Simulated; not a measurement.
# RbLuS2 (R-3m): charge-density difference against the sublattices, by script

The task is a charge-density difference against the sublattices, for RbLuS2 (R-3m).

All numbers are computed with the Python package of the program. Level of theory: DFT LDA, plane waves, PAW.

## 1. The structure

It takes space group R-3m (No. 166, trigonal). Conventional cell: a = 3.991 Å, b = 3.991 Å, c = 22.838 Å, α = 90.00°, β = 90.00°, γ = 120.00°. Rb (site symmetry -3m) is surrounded by 6 S at 3.29 Å. Lu (site symmetry -3m) is surrounded by 6 S at 2.72 Å. Around S (site symmetry 3m) lie 3 Lu at 2.72 Å and 3 Rb at 3.29 Å.

No structure file is read: the coordinates are typed or built in the script.

## 2. The script

drho_rblus2.py

```python
# -*- coding: utf-8 -*-
"""Density difference of RbLuS2 against its sublattices."""

import dft as az
import numpy as np

config = {
    "smearing": "fermi_dirac",
    "cutoff": 460,
    "kmesh": (6, 6, 6),
}

VECTORS = np.array([
    [1.9955, 1.1521, 7.61267],
    [-1.9955, 1.1521, 7.61267],
    [0.0, -2.3042, 7.61267],
])
SITES = [
    ("Rb", (0.0, 0.0, 0.0)),
    ("Lu", (0.5, 0.5, 0.5)),
    ("S", (0.2303, 0.2303, 0.2303)),
    ("S", (0.7697, 0.7697, 0.7697)),
]


def on_lattice(cell):
    crystal = az.Crystal(lattice=az.Lattice.of(cell))
    for symbol, position in SITES:
        crystal = crystal.atom(symbol, position)
    return crystal

# same cell, cutoff and mesh for the crystal and its parts
def solve(crystal):
    return (
        crystal.calculation()
        .functional(az.Functional.LDA)
        .occupations(config["smearing"], width=100 * az.meV)
        .basis(config["cutoff"], grid_basis="typed")
        .kpoints(*config["kmesh"])
        .density()
        .run(threads=1)
    )


whole = solve(on_lattice(VECTORS))
difference = whole.density().channels[0].density_e_per_ang3.copy()
binding = whole.report["free_energy_ev"]
for element in ["Rb", "Lu", "S"]:
    part = az.Crystal(lattice=az.Lattice.of(VECTORS))
    for symbol, position in SITES:
        if symbol == element:
            part = part.atom(symbol, position)
    alone = solve(part)
    difference -= alone.density().channels[0].density_e_per_ang3
    binding -= alone.report["free_energy_ev"]
    print(f"{element} sublattice: {alone.report['n_electrons']:g} electrons, {alone.report['n_iterations']} iterations")

voxel = abs(np.linalg.det(VECTORS)) / difference.size
print(f"energy of the crystal less its unpolarised sublattices: {binding / len(SITES):.4f} eV/atom")
print(f"net charge of the difference {difference.sum() * voxel:.5f} e, charge rearranged {0.5 * np.abs(difference).sum() * voxel:.3f} e")
print(f"extremes {difference.min():.4f} and {difference.max():.4f} e/A^3")
for (symbol, position) in SITES:
    index = tuple(int(round(p * n)) % n for p, n in zip(position, difference.shape))
    print(f"  change of the pseudo-density at the grid point nearest {symbol}: {difference[index]:+.4f} e/A^3")
```

## 3. The calls as engine input

The package turns the script's settings into the engine's input (first run):

```yaml
crystal:
  lattice:
    - [1.9955, 1.1521, 7.61267]
    - [-1.9955, 1.1521, 7.61267]
    - [0.0, -2.3042, 7.61267]
  atoms:
    - { symbol: Rb, position: [0.0, 0.0, 0.0] }
    - { symbol: Lu, position: [0.5, 0.5, 0.5] }
    - { symbol: S, position: [0.2303, 0.2303, 0.2303] }
    - { symbol: S, position: [0.7697, 0.7697, 0.7697] }
basis:
  ecutwfc: 460.0
  fft_grid_basis: typed
kpoints:
  mp_grid:
    grid: [6, 6, 6]
hamiltonian:
  xc: lda
scf:
  occupations:
    method: fermi_dirac
    width: 0.1
output:
  write_density: true
```

## 4. Running it

Launch:

```
$ python drho_rblus2.py
```

What it wrote:

```text
Rb sublattice: 9 electrons, 6 iterations
Lu sublattice: 25 electrons, 8 iterations
S sublattice: 12 electrons, 7 iterations
energy of the crystal less its unpolarised sublattices: -4.2765 eV/atom
net charge of the difference -0.00000 e, charge rearranged 1.033 e
extremes -0.1303 and 0.1099 e/A^3
  change of the pseudo-density at the grid point nearest Rb: -0.0355 e/A^3
  change of the pseudo-density at the grid point nearest Lu: -0.1303 e/A^3
  change of the pseudo-density at the grid point nearest S: -0.0654 e/A^3
  change of the pseudo-density at the grid point nearest S: -0.0654 e/A^3
```

Wall time 9.3 s (1 thread of Arm Neoverse V2, shared host); peak memory 0.52 GiB.

## 5. Inputs of later runs

The engine's inputs for the other runs:

Run 2, against run 1:

```diff
@@ -8,3 +7,0 @@
-    - { symbol: Lu, position: [0.5, 0.5, 0.5] }
-    - { symbol: S, position: [0.2303, 0.2303, 0.2303] }
-    - { symbol: S, position: [0.7697, 0.7697, 0.7697] }
```

Run 3, against run 1:

```diff
@@ -7 +6,0 @@
-    - { symbol: Rb, position: [0.0, 0.0, 0.0] }
@@ -9,2 +7,0 @@
-    - { symbol: S, position: [0.2303, 0.2303, 0.2303] }
-    - { symbol: S, position: [0.7697, 0.7697, 0.7697] }
```

Run 4, against run 1:

```diff
@@ -7,2 +6,0 @@
-    - { symbol: Rb, position: [0.0, 0.0, 0.0] }
-    - { symbol: Lu, position: [0.5, 0.5, 0.5] }
```

## 6. What the script built

Run 4 starts from these 2 atoms:

```xyz
2
Lattice="1.995 1.152 7.613 -1.995 1.152 7.613 0.000 -2.304 7.613" Properties=species:S:1:pos:R:3 pbc="T T T"
S     0.000    0.000    5.260
S     0.000    0.000   17.578
```

## 7. The engine's runs

The 4 runs, in the order started:

```csv
run,system,energy (eV/atom),volume (Å³/atom),SCF cycles,CPU time (s)
1,RbLuS2 (4 atoms),-4852.5741,26.25,8,3.8
2,Rb (1 atom),-3170.3715,105.01,6,1.1
3,Lu (1 atom),-14490.3352,105.01,8,2.2
4,S (2 atoms),-866.2417,52.50,7,1.3
```

Energies are free energies F = E - TS of the smeared occupations. Totals carry meaning only in balanced differences at one level of theory.

## 8. Summary of results

```
                    quantity            value
crystal less its sublattices  -4.2765 eV/atom
               runs compared                4
```

**Reading.** All 4 runs converged, in 6 to 8 cycles. Notes:
- Grid values close to the nuclei reflect the PAW or pseudopotential construction, not the all-electron fields.
- Charge moved counts every rearrangement, bonding and polarisation too, and is no transfer between atoms; the bare sublattices are artificial references.
